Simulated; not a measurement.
# CsI: an energy map of one atom

This session takes CsI and sets out to map the energy of atom 2 (I) over a plane.

Computed with an electronic-structure code (DFT PBE, scalar-relativistic, plane waves, PAW, unless a step's input says otherwise).

## (1) Starting point

It takes space group Fm-3m (No. 225, cubic). The conventional cell has a = 7.810 Å, b = 7.810 Å, c = 7.810 Å, α = 90.00°, β = 90.00°, γ = 90.00°. Cs (site symmetry m-3m) has 6 I at 3.91 Å as nearest neighbours. I (site symmetry m-3m) is surrounded by 6 Cs at 3.91 Å.

As a file:

```
CELL_PARAMETERS angstrom
0.00000 3.90508 3.90508
3.90508 0.00000 3.90508
3.90508 3.90508 0.00000
ATOMIC_POSITIONS crystal
Cs 0.00000 0.00000 0.00000
I 0.50000 0.50000 0.50000
```

Source of the structure: the Materials Project (structure only).

## (2) Probe: one point at the start

The input, input.yaml:

```yaml
crystal:
  lattice:
    - [0.0, 3.905081252, 3.905081252]
    - [3.905081252, 0.0, 3.905081252]
    - [3.905081252, 3.905081252, 0.0]
  atoms:
    - { symbol: Cs, position: [0.0, 0.0, 0.0] }
    - { symbol: I, position: [0.5, 0.5, 0.5] }
basis:
  ecutwfc: 420
kpoints:
  mp_grid: { grid: [4, 4, 4] }
hamiltonian:
  xc: pbe
scf:
  occupations: { method: gaussian, width: 0.1 }
output:
  forces: true
  stress: true
  eigenvalues: true
```

Started as:

```sh
$ dft run input.yaml --threads 1 --pin off --max-ram 1228MiB --backend cpu --events-out ev --progress --plain --runs-dir out
```

What it wrote, cut to the lines that bear on the results:

```text
[...]
SCF converged after 6 iterations
Free energy (F): -13186.815898 eV
[...]
E sigma→0 (E₀):  -13186.815898 eV
Fermi energy:    3.735582 eV
[...]
--- Forces (eV/Å), atoms counted from 1 ---
  atom   1  Cs    -0.00000000     0.00000000    -0.00000000
  atom   2  I      0.00000000     0.00000000     0.00000000
[...]
--- Stress (GPa, compression-positive) ---
        0.151019       0.000000       0.000000
        0.000000       0.151019      -0.000000
       -0.000000       0.000000       0.151019
  P = ⅓ Tr σ = 0.1510 GPa (1.510 kbar)
--- Band table (eV; the first three rows and the last of 8) ---
  k-point 0: bands = ["-40.7608", "-40.7608", "-40.7591", "-40.7591", "-40.7591", "-18.1619", "-8.4028", "-4.9623", "-4.9623", "-4.9623", "1.7814", "1.7814", "1.7814", "5.6869", "7.4593", "7.4593", "7.4593"]
[...]
```

Wall time 1.6 s (1 thread of an Arm CPU, shared host); peak memory 0.34 GiB.

The cell is taken as given, not relaxed at this level.

## (3) Zero of the scan

Changes to input.yaml since step 2:

```diff
@@ -11,3 +11,3 @@
 kpoints:
-  mp_grid: { grid: [4, 4, 4] }
+  mp_grid: { grid: [6, 6, 6] }
 hamiltonian:
@@ -15,3 +15,3 @@
 scf:
-  occupations: { method: gaussian, width: 0.1 }
+  occupations: { method: gaussian, width: 0.05 }
 output:
```

Started as:

```sh
$ dft run input.yaml --threads 1 --pin off --max-ram 1228MiB --backend cpu --events-out ev --progress --plain --runs-dir out
```

What it wrote, cut to the lines that bear on the results:

```text
Warning: RAYON_NUM_THREADS=1 ignored (pool sized by the plan → 1); use --threads N
[...]
Pseudopotentials: kind: paw
Pseudopotential: Cs, paw, valence charge 9, recommended cutoff 420 eV (normal), Cs.paw
Pseudopotential: I, paw, valence charge 17, recommended cutoff 420 eV (normal), I.paw
Functional definition: PBE
[...]
Crystal: 2 atoms, lattice volume = 119.102 Å³
Basis set: ecut = 420 eV, 2277 PW (Γ), exchange–correlation on 80×80×80 points (8 copies of the dense FFT grid, shifted against one another)
Bands: 17, of which v1, the nominal top of the filled ones, is band 13 counted from 1 (12 counted from 0)
Symmetry: 48 space group operations
Space group: Fm-3m (ITA 225), of the structure as read, at distance tolerance 4.9e-5 Å
k-points: 16 of 216
[...]
SCF iter   1: F=—  HF=-13186.814938 eV  |F-HF|=—  |Δ(HF+E_count)|=         —  Δρ=2.73e-4  dr2=9.70e-5  ethr=1.77e-3  ⟨swp⟩=7.9  Hψ=1584  notcnv=0
[...]
SCF iter   6: F=-13186.816056 eV  HF=-13186.816056 eV  |F-HF|=3.91e-8  |Δ(HF+E_count)|=   3.03e-7  Δρ=4.09e-6  dr2=4.29e-8  ethr=3.85e-10  ⟨swp⟩=5.0  Hψ=1394  notcnv=0
[...]
SCF converged after 6 iterations
Free energy (F): -13186.816056 eV
[...]
E sigma→0 (E₀):  -13186.816056 eV
Fermi energy:    3.734315 eV
[...]
--- Forces (eV/Å), atoms counted from 1 ---
  atom   1  Cs    -0.00000000    -0.00000000    -0.00000000
  atom   2  I      0.00000000    -0.00000000     0.00000000
[...]
--- Stress (GPa, compression-positive) ---
        0.149875      -0.000000       0.000000
       -0.000000       0.149875      -0.000000
        0.000000      -0.000000       0.149875
  P = ⅓ Tr σ = 0.1499 GPa (1.499 kbar)
--- Band table (eV; the first three rows and the last of 16) ---
  k-point 0: bands = ["-40.7616", "-40.7616", "-40.7599", "-40.7599", "-40.7599", "-18.1618", "-8.4032", "-4.9622", "-4.9622", "-4.9622", "1.7811", "1.7811", "1.7811", "5.6868", "7.4593", "7.4593", "7.4593"]
[...]
```

It took 2.5 s on 1 thread of an Arm CPU, shared host; peak memory 0.37 GiB.

Reference values: F = -13186.8161 eV; pressure 0.15 GPa; largest force 0.000 eV/Å; gap on the mesh 3.91 eV.

## (4) Next: an energy map of one atom

Atom 2 (I) is moved by p along (0.000, 1.000, 0.000) and q along (0.000, 0.000, 1.000) (Å), all else fixed; its images in the other cells move with it. Points alike by symmetry are run once.

## (5) p = -0.300, q = -0.300

Changes to input.yaml since step 3:

```diff
@@ -7,3 +7,3 @@
     - { symbol: Cs, position: [0.0, 0.0, 0.0] }
-    - { symbol: I, position: [0.5, 0.5, 0.5] }
+    - { symbol: I, position: [0.4231770146, 0.5, 0.5] }
 basis:
```

Started as:

```sh
$ dft run input.yaml --threads 1 --pin off --max-ram 1228MiB --backend cpu --events-out ev --progress --plain --runs-dir out
```

What it wrote, cut to the lines that bear on the results:

```text
Warning: RAYON_NUM_THREADS=1 ignored (pool sized by the plan → 1); use --threads N
[...]
[... 4 set-up lines as earlier in the session ...]
[...]
Crystal: 2 atoms, lattice volume = 119.102 Å³
Basis set: ecut = 420 eV, 2277 PW (Γ), exchange–correlation on 80×80×80 points (8 copies of the dense FFT grid, shifted against one another)
Bands: 17, of which v1, the nominal top of the filled ones, is band 13 counted from 1 (12 counted from 0)
Symmetry: 4 space group operations
Space group: Imm2 (ITA 44), of the structure as read, at distance tolerance 4.9e-5 Å
k-points: 46 of 216 (time reversal used)
[...]
SCF iter   1: F=—  HF=-13186.742605 eV  |F-HF|=—  |Δ(HF+E_count)|=         —  Δρ=3.13e-4  dr2=1.46e-4  ethr=1.77e-3  ⟨swp⟩=8.5  Hψ=4676  notcnv=0
[...]
SCF iter   6: F=-13186.743391 eV  HF=-13186.743391 eV  |F-HF|=9.62e-10  |Δ(HF+E_count)|=   5.04e-8  Δρ=1.52e-6  dr2=5.89e-9  ethr=2.40e-10  ⟨swp⟩=5.3  Hψ=4154  notcnv=0
[...]
SCF converged after 6 iterations
Free energy (F): -13186.743391 eV
[...]
E sigma→0 (E₀):  -13186.743391 eV
Fermi energy:    3.711290 eV
[...]
--- Forces (eV/Å), atoms counted from 1 ---
  atom   1  Cs     0.00000000    -0.25574064    -0.25574064
  atom   2  I      0.00000000     0.25571457     0.25571457
[...]
--- Stress (GPa, compression-positive) ---
        0.058882       0.000000      -0.000000
        0.000000       0.836427      -0.197001
       -0.000000      -0.197001       0.836427
  P = ⅓ Tr σ = 0.5772 GPa (5.772 kbar)
--- Band table (eV; the first three rows and the last of 46) ---
  k-point 0: bands = ["-40.7677", "-40.7660", "-40.7655", "-40.7653", "-40.7639", "-18.1334", "-8.4311", "-4.9593", "-4.9347", "-4.9342", "1.7264", "1.7333", "1.7388", "5.6837", "7.4387", "7.5676", "7.6403"]
[...]
```

It took 10 s on 1 thread of an Arm CPU, shared host; peak memory 0.38 GiB.

## (6) At p = -0.300, q = 0.000

Changes to input.yaml since step 5:

```diff
@@ -7,3 +7,3 @@
     - { symbol: Cs, position: [0.0, 0.0, 0.0] }
-    - { symbol: I, position: [0.4231770146, 0.5, 0.5] }
+    - { symbol: I, position: [0.4615885073, 0.5384114927, 0.4615885073] }
 basis:
```

Started as:

```sh
$ dft run input.yaml --threads 1 --pin off --max-ram 1228MiB --backend cpu --events-out ev --progress --plain --runs-dir out
```

What it wrote, cut to the lines that bear on the results:

```text
Warning: RAYON_NUM_THREADS=1 ignored (pool sized by the plan → 1); use --threads N
[...]
[... 4 set-up lines as earlier in the session ...]
[...]
Crystal: 2 atoms, lattice volume = 119.102 Å³
Basis set: ecut = 420 eV, 2277 PW (Γ), exchange–correlation on 80×80×80 points (8 copies of the dense FFT grid, shifted against one another)
Bands: 17, of which v1, the nominal top of the filled ones, is band 13 counted from 1 (12 counted from 0)
Symmetry: 8 space group operations
Space group: I4mm (ITA 107), of the structure as read, at distance tolerance 4.9e-5 Å
k-points: 30 of 216 (time reversal used)
[...]
SCF iter   1: F=—  HF=-13186.776999 eV  |F-HF|=—  |Δ(HF+E_count)|=         —  Δρ=3.01e-4  dr2=1.43e-4  ethr=1.77e-3  ⟨swp⟩=8.2  Hψ=3025  notcnv=0
[...]
SCF iter   6: F=-13186.777779 eV  HF=-13186.777779 eV  |F-HF|=1.11e-9  |Δ(HF+E_count)|=   2.88e-8  Δρ=1.62e-6  dr2=6.34e-9  ethr=3.02e-10  ⟨swp⟩=4.9  Hψ=2815  notcnv=0
[...]
SCF converged after 6 iterations
Free energy (F): -13186.777779 eV
[...]
E sigma→0 (E₀):  -13186.777779 eV
Fermi energy:    3.724968 eV
[...]
--- Forces (eV/Å), atoms counted from 1 ---
  atom   1  Cs     0.00000000    -0.28260939     0.00000000
  atom   2  I     -0.00000000     0.28251715     0.00000000
[...]
--- Stress (GPa, compression-positive) ---
        0.103612      -0.000000       0.000000
       -0.000000       0.911766       0.000000
        0.000000      -0.000000       0.103612
  P = ⅓ Tr σ = 0.3730 GPa (3.730 kbar)
--- Band table (eV; the first three rows and the last of 30) ---
  k-point 0: bands = ["-40.7649", "-40.7633", "-40.7632", "-40.7617", "-40.7617", "-18.1472", "-8.4183", "-4.9597", "-4.9479", "-4.9479", "1.7519", "1.7519", "1.7645", "5.6854", "7.4879", "7.5134", "7.5134"]
[...]
```

It took 6.7 s on 1 thread of an Arm CPU, shared host; peak memory 0.35 GiB.

## (7) Point p = -0.300, q = -0.150

Changes to input.yaml since step 6:

```diff
@@ -7,3 +7,3 @@
     - { symbol: Cs, position: [0.0, 0.0, 0.0] }
-    - { symbol: I, position: [0.4615885073, 0.5384114927, 0.4615885073] }
+    - { symbol: I, position: [0.442382761, 0.5192057463, 0.4807942537] }
 basis:
```

Started as:

```sh
$ dft run input.yaml --threads 1 --pin off --max-ram 1228MiB --backend cpu --events-out ev --progress --plain --runs-dir out
```

What it wrote, cut to the lines that bear on the results:

```text
Warning: RAYON_NUM_THREADS=1 ignored (pool sized by the plan → 1); use --threads N
[...]
[... 4 set-up lines as earlier in the session ...]
[...]
Crystal: 2 atoms, lattice volume = 119.102 Å³
Basis set: ecut = 420 eV, 2277 PW (Γ), exchange–correlation on 80×80×80 points (8 copies of the dense FFT grid, shifted against one another)
Bands: 17, of which v1, the nominal top of the filled ones, is band 13 counted from 1 (12 counted from 0)
Symmetry: 2 space group operations
Space group: Cm (ITA 8), of the structure as read, at distance tolerance 4.9e-5 Å
k-points: 68 of 216 (time reversal used)
[...]
SCF iter   1: F=—  HF=-13186.769138 eV  |F-HF|=—  |Δ(HF+E_count)|=         —  Δρ=3.03e-4  dr2=1.50e-4  ethr=1.77e-3  ⟨swp⟩=8.5  Hψ=6912  notcnv=0
[...]
SCF iter   6: F=-13186.769917 eV  HF=-13186.769917 eV  |F-HF|=8.42e-10  |Δ(HF+E_count)|=   4.32e-8  Δρ=1.69e-6  dr2=6.80e-9  ethr=2.44e-10  ⟨swp⟩=4.8  Hψ=6059  notcnv=0
[...]
SCF converged after 6 iterations
Free energy (F): -13186.769917 eV
[...]
E sigma→0 (E₀):  -13186.769917 eV
Fermi energy:    3.721308 eV
[...]
--- Forces (eV/Å), atoms counted from 1 ---
  atom   1  Cs     0.00000000    -0.27604035    -0.10806357
  atom   2  I      0.00000000     0.27600173     0.10801752
[...]
--- Stress (GPa, compression-positive) ---
        0.092103       0.000000       0.000000
        0.000000       0.892322      -0.092773
        0.000000      -0.092773       0.280776
  P = ⅓ Tr σ = 0.4217 GPa (4.217 kbar)
--- Band table (eV; the first three rows and the last of 68) ---
  k-point 0: bands = ["-40.7654", "-40.7640", "-40.7637", "-40.7626", "-40.7622", "-18.1437", "-8.4213", "-4.9594", "-4.9446", "-4.9445", "1.7455", "1.7473", "1.7575", "5.6851", "7.4587", "7.5270", "7.5621"]
[...]
```

It took 15 s on 1 thread of an Arm CPU, shared host; peak memory 0.41 GiB.

## (8) p = -0.150, q = 0.000

Changes to input.yaml since step 7:

```diff
@@ -7,3 +7,3 @@
     - { symbol: Cs, position: [0.0, 0.0, 0.0] }
-    - { symbol: I, position: [0.442382761, 0.5192057463, 0.4807942537] }
+    - { symbol: I, position: [0.4807942537, 0.5192057463, 0.4807942537] }
 basis:
```

Started as:

```sh
$ dft run input.yaml --threads 1 --pin off --max-ram 1228MiB --backend cpu --events-out ev --progress --plain --runs-dir out
```

What it wrote, cut to the lines that bear on the results:

```text
[...]
SCF converged after 6 iterations
Free energy (F): -13186.807247 eV
[...]
E sigma→0 (E₀):  -13186.807247 eV
Fermi energy:    3.731524 eV
[...]
--- Forces (eV/Å), atoms counted from 1 ---
  atom   1  Cs     0.00000000    -0.12081003    -0.00000000
  atom   2  I     -0.00000000     0.12065527     0.00000000
[...]
--- Stress (GPa, compression-positive) ---
        0.137978      -0.000000       0.000000
       -0.000000       0.333937       0.000000
        0.000000       0.000000       0.137978
  P = ⅓ Tr σ = 0.2033 GPa (2.033 kbar)
--- Band table (eV; the first three rows and the last of 30) ---
  k-point 0: bands = ["-40.7623", "-40.7619", "-40.7606", "-40.7602", "-40.7602", "-18.1581", "-8.4068", "-4.9614", "-4.9586", "-4.9586", "1.7738", "1.7738", "1.7764", "5.6866", "7.4664", "7.4729", "7.4729"]
[...]
```

It took 6.3 s on 1 thread of an Arm CPU, shared host; peak memory 0.35 GiB.

## (9) Point p = -0.150, q = -0.150

Changes to input.yaml since step 8:

```diff
@@ -7,3 +7,3 @@
     - { symbol: Cs, position: [0.0, 0.0, 0.0] }
-    - { symbol: I, position: [0.4807942537, 0.5192057463, 0.4807942537] }
+    - { symbol: I, position: [0.4615885073, 0.5, 0.5] }
 basis:
```

Started as:

```sh
$ dft run input.yaml --threads 1 --pin off --max-ram 1228MiB --backend cpu --events-out ev --progress --plain --runs-dir out
```

What it wrote, cut to the lines that bear on the results:

```text
[...]
SCF converged after 6 iterations
Free energy (F): -13186.798668 eV
[...]
E sigma→0 (E₀):  -13186.798668 eV
Fermi energy:    3.728013 eV
[...]
--- Forces (eV/Å), atoms counted from 1 ---
  atom   1  Cs     0.00000000    -0.11770002    -0.11770002
  atom   2  I      0.00000000     0.11766850     0.11766850
[...]
--- Stress (GPa, compression-positive) ---
        0.126193       0.000000      -0.000000
        0.000000       0.320252      -0.043225
       -0.000000      -0.043225       0.320252
  P = ⅓ Tr σ = 0.2556 GPa (2.556 kbar)
--- Band table (eV; the first three rows and the last of 46) ---
  k-point 0: bands = ["-40.7628", "-40.7624", "-40.7610", "-40.7609", "-40.7605", "-18.1544", "-8.4101", "-4.9607", "-4.9551", "-4.9551", "1.7668", "1.7691", "1.7693", "5.6864", "7.4543", "7.4865", "7.5055"]
[...]
```

It took 9.9 s on 1 thread of an Arm CPU, shared host; peak memory 0.38 GiB.

## (10) The scan collected

Energy above the undisturbed cell in eV/cell; points alike by symmetry are filled in, and a dash was not computed:

```
 p \ q  -0.300  -0.150  0.000  0.150  0.300
-0.300   0.073   0.046  0.038  0.046  0.073
-0.150   0.046   0.017  0.009  0.017  0.046
 0.000   0.038   0.009  0.000  0.009  0.038
 0.150   0.046   0.017  0.009  0.017  0.046
 0.300   0.073   0.046  0.038  0.046  0.073
```

Pressure in GPa:

```
 p \ q  -0.300  -0.150  0.000  0.150  0.300
-0.300     0.6     0.4    0.4    0.4    0.6
-0.150     0.4     0.3    0.2    0.3    0.4
 0.000     0.4     0.2    0.1    0.2    0.4
 0.150     0.4     0.3    0.2    0.3    0.4
 0.300     0.6     0.4    0.4    0.4    0.6
```

Gap on the mesh in eV:

| p \ q | -0.300 | -0.150 | 0.000 | 0.150 | 0.300 |
| --- | --- | --- | --- | --- | --- |
| -0.300 | 3.94 | 3.93 | 3.92 | 3.93 | 3.94 |
| -0.150 | 3.93 | 3.92 | 3.91 | 3.92 | 3.93 |
| 0.000 | 3.92 | 3.91 | 3.91 | 3.91 | 3.92 |
| 0.150 | 3.93 | 3.92 | 3.91 | 3.92 | 3.93 |
| 0.300 | 3.94 | 3.93 | 3.92 | 3.93 | 3.94 |

## (11) Results

| quantity | value |
| --- | --- |
| highest point | 0.073 eV/cell at (p, q) = (-0.300, -0.300) |
| lowest point away from the origin | 0.009 eV/cell at (-0.150, 0.000) |

No computed point lies below the origin. The gap on the mesh runs from 3.91 to 3.94 eV over the map. Spin-orbit coupling is left out, which matters for the bands of I.

These are semilocal Kohn-Sham gaps, which aren't the measured quantity. Such gaps usually fall short of the measured ones; spin-orbit coupling, left out here, narrows gaps with I, so the two errors partly cancel.
